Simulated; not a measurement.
What does this script print? It uses the DFT code, driven from Python.

Script `run_eos.py`:
```python
"""Equation of state of Sc."""

import dft as az
import numpy as np
from pymatgen.analysis.eos import EOS

OCCUPATIONS = "Fermi-Dirac"
XC = "pbesol"
VDW = "d3bjatm"
ECUT = 35
MAX_SCF = 90
MESH = (6, 6, 6)

VECTORS = np.array([
    [-3.08801232, 3.08801232, 2.70624347],
    [3.08801232, -3.08801232, 2.70624347],
    [3.08801232, 3.08801232, -2.70624347],
])
SITES = [
    ("Sc", (0.16373049, 0.33626951, 0.5)),
    ("Sc", (0.66373049, 0.16373049, 0.82746097)),
    ("Sc", (0.33626951, 0.83626951, 0.17253903)),
    ("Sc", (0.83626951, 0.66373049, 0.5)),
]


def build(cell):
    crystal = az.Crystal(lattice=az.Lattice.of(cell))
    for symbol, position in SITES:
        crystal = crystal.atom(symbol, position)
    return crystal

# scale the volume, keep shape and fractions
volumes, energies, pressures = [], [], []
for scale in np.linspace(0.92, 1.08, 7):
    cell = VECTORS * scale ** (1 / 3)
    base = (
        build(cell).calculation()
        .occupations(OCCUPATIONS)
        .functional(XC, dispersion=VDW)
        .pseudopotentials("paw")
        .basis(ECUT)
        .scf(max_iterations=MAX_SCF)
        .kpoints(*MESH)
        .stress()
    )
    report = base.run().report
    volumes.append(abs(np.linalg.det(cell)) / len(SITES))
    energies.append(report["free_energy_ev"] / len(SITES))
    pressures.append(np.trace(report["stress_gpa"]) / 3)
    print(f"V = {volumes[-1]:8.4f} A^3/atom  F = {energies[-1]:.5f} eV/atom  P = {pressures[-1]:8.3f} GPa")

for form in ["birch_murnaghan"]:
    fit = EOS(eos_name=form).fit(volumes, energies)
    print(f"{form:18s} V0 {fit.v0:8.4f} A^3/atom  B0 {fit.b0_GPa:7.1f} GPa  B1 {fit.b1:5.2f}")
```

```console
$ python run_eos.py
DeckWarning: basis.ecutwfc = 35 eV is below the records' recommended 420 eV, and the density's cutoff is lower with it unless basis.ecutrho_ratio is high enough to keep the records' density cutoff: compare with a run at a higher cutoff
DeckWarning: basis.ecutrho_ratio 4 (ecutrho = 140 eV, dense FFT grid 10×10×10): the grid does not resolve the core-correction charge of Sc (measure 1.28 e/Å^2.5); warned from 0.08. The energy and each atom's force then go with where the atoms sit on the grid: on a 12-atom cubic HfO2 cell under PBE a rigid shift of all [...]
V =  23.7418 A^3/atom  F = -1779.13856 eV/atom  P = -1458.315 GPa
V =  24.4299 A^3/atom  F = -1778.43658 eV/atom  P = -1417.759 GPa
DeckWarning: basis.ecutrho_ratio 4 (ecutrho = 140 eV, dense FFT grid 10×10×10): the grid does not resolve the core-correction charge of Sc (measure 1.27 e/Å^2.5); warned from 0.08. The energy and each atom's force then go with where the atoms sit on the grid: on a 12-atom cubic HfO2 cell under PBE a rigid shift of all [...]
V =  25.1181 A^3/atom  F = -1777.57408 eV/atom  P = -1379.797 GPa
V =  25.8063 A^3/atom  F = -1776.39779 eV/atom  P = -1343.991 GPa
DeckWarning: basis.ecutrho_ratio 4 (ecutrho = 140 eV, dense FFT grid 12×12×12): the grid does not resolve the core-correction charge of Sc (measure 1.28 e/Å^2.5); warned from 0.08. The energy and each atom's force then go with where the atoms sit on the grid: on a 12-atom cubic HfO2 cell under PBE a rigid shift of all [...]
V =  26.4944 A^3/atom  F = -1773.86716 eV/atom  P = -1310.288 GPa
V =  27.1826 A^3/atom  F = -1774.74722 eV/atom  P = -1277.068 GPa
V =  27.8708 A^3/atom  F = -1773.27032 eV/atom  P = -1246.300 GPa
RuntimeWarning: invalid value encountered in power
birch_murnaghan    V0  28.0012 A^3/atom  B0 -6103.4 GPa  B1 -7.24
```
(Warnings from the package without file and line, shortened.)

Notes:
- The input holds a mistake (a cutoff meant in rydberg is read as eV, so the basis is far too small), so what it prints is no property of Sc.
- Shape and fractional positions are held along the curve, so the bulk modulus is an upper value where they are free to relax.
- Dispersion corrections can be off by several per cent in the lattices of metals, and by several GPa in the pressure at a fixed cell.
- For a metal this k-point mesh is coarse: on a finer one energies can move by several to tens of meV an atom and pressures by half a GPa or more, differences at one mesh by less.
- Pressure is positive in compression.
- This isn't the structure that Sc takes at ambient conditions.
- Finished in 6.8 s on 1 thread of Arm Neoverse V1, on a shared host, peak memory 0.41 GiB.
